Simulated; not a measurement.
# Ti2Co: lattice vibrations and screening

This session takes Ti2Co and sets out to find the equilibrium cell, tighten the relaxation for response calculations and get the zone-centre modes.

Computed with an electronic-structure code (DFT LDA, scalar-relativistic, plane waves, PAW, unless a step's input says otherwise).

### Step 1. The structure to begin with

It takes space group Fd-3m (No. 227, cubic). Conventional cell: a = 6.730 Å, b = 6.730 Å, c = 6.730 Å, α = 90.00°, β = 90.00°, γ = 90.00°. Ti (site symmetry -3m) has 6 Ti at 2.38 Å as nearest neighbours. Co (site symmetry -43m) has 12 Ti at 2.79 Å and 4 Co at 2.91 Å as nearest neighbours.

Structure file:

```xyz
6
Lattice="0.0000 3.3650 3.3650 3.3650 0.0000 3.3650 3.3650 3.3650 0.0000" Properties=species:S:1:pos:R:3 pbc="T T T"
Ti    0.8413    0.8413    0.8413
Ti    0.8413    2.5238    2.5238
Ti    2.5238    2.5238    0.8413
Ti    2.5238    0.8413    2.5238
Co    3.3650    3.3650    3.3650
Co    5.0475    5.0475    5.0475
```

Source of the structure: the Crystallography Open Database.

(A quick probe on a coarse mesh, which set the mesh and smearing, is not shown.)

### Step 3. Rough relaxation on the coarse mesh

Input file input.yaml:

```yaml
crystal:
  lattice:
    - [0.0, 3.365, 3.365]
    - [3.365, 0.0, 3.365]
    - [3.365, 3.365, 0.0]
  atoms:
    - { symbol: Ti, position: [0.125, 0.125, 0.125] }
    - { symbol: Ti, position: [0.625, 0.125, 0.125] }
    - { symbol: Ti, position: [0.125, 0.125, 0.625] }
    - { symbol: Ti, position: [0.125, 0.625, 0.125] }
    - { symbol: Co, position: [0.5, 0.5, 0.5], spin: 0.48 }
    - { symbol: Co, position: [0.75, 0.75, 0.75], spin: 0.48 }
basis:
  ecutwfc: 420
kpoints:
  mp_grid: { grid: [6, 6, 6] }
hamiltonian:
  xc: lda
scf:
  occupations: { method: gaussian, width: 0.1 }
output:
  forces: true
  stress: true
  eigenvalues: true
  populations: true
magnetization:
  spin_polarized: true
relax:
  adjacent_minimum: "off"
  f_tol: 0.05
  max_steps: 80
  cell: { stress_tol: 0.5 }
```

Launch:

```sh
$ dft run input.yaml --threads 2 --pin off --max-ram 6144MiB --backend cpu --events-out ev --progress --plain --runs-dir out
```

The session goes on with these runs: full relaxation; relaxing to 0.001 eV/Å, with the smearing for a metal; phonons at the zone centre.

Q: Predict the outcome of this session. Wanted: relaxed cell; volume; formation energy; total moment; optical modes at Γ.

The runs gave:

```
                                                               quantity                                                                      value
                                            relaxed cell (conventional)  a = 6.869 Å, b = 6.869 Å, c = 6.869 Å, α = 90.00°, β = 90.00°, γ = 90.00°
                                                   space group (0.01 Å)                                                            Fd-3m (No. 227)
                                                                 volume                                                              13.50 Å³/atom
formation energy (elements from runs with the same settings, not shown)                                                              +0.39 eV/atom
                                                           total moment                                                               1.01 μB/cell
                                                     optical modes at Γ                                                           151i to 468 cm⁻¹
```

What this shows: Relaxation raised the volume by 6.3 %. A change this large, from a start under high stress, points beyond the functional: the entry may be disordered, lack atoms or hold sites in another order than in this ordered cell, or the electronic state differs. A measured lattice constant a of Ti2Co is 11.2865 Å (“Group-9 Transition Metal Suboxides Adopting the Filled-Ti2Ni Structure: A Class of Superconductors Exhibiting Exceptionally High Upper Critical Fields”, 2021, arxiv:2111.12452); the calculated 6.869 Å misses it by -39.1 %. So large a difference can come from the functional (as between layers that it hardly binds), but also from another choice of axes, another phase or a misread value. That is the cell relaxed with LDA, without thermal expansion or zero-point motion. 5 of the 15 optical modes at Γ are imaginary, down to 151i cm⁻¹: the structure is a saddle point and would distort without enlarging its cell. For a metal these values are sensitive to the k mesh.

**Sources of the measured values.**

From “Group-9 Transition Metal Suboxides Adopting the Filled-Ti2Ni Structure: A Class of Superconductors Exhibiting Exceptionally High Upper Critical Fields”, 2021, arxiv:2111.12452, for a bulk crystal of Ti2Co: lattice constant a 11.2865 ± 0.0005 Å.

Wall-clock times: LDA single point (6 atoms), 17 s; LDA cell relaxation (3 runs, 6 atoms), 39 s to 1.9 min each; LDA phonon run, 25 min. They ran on 2 threads of AMD EPYC 7R43 (Zen 3). Each time covers all that its run computed. The hosts were shared, so the times are rough. The program was a development build.
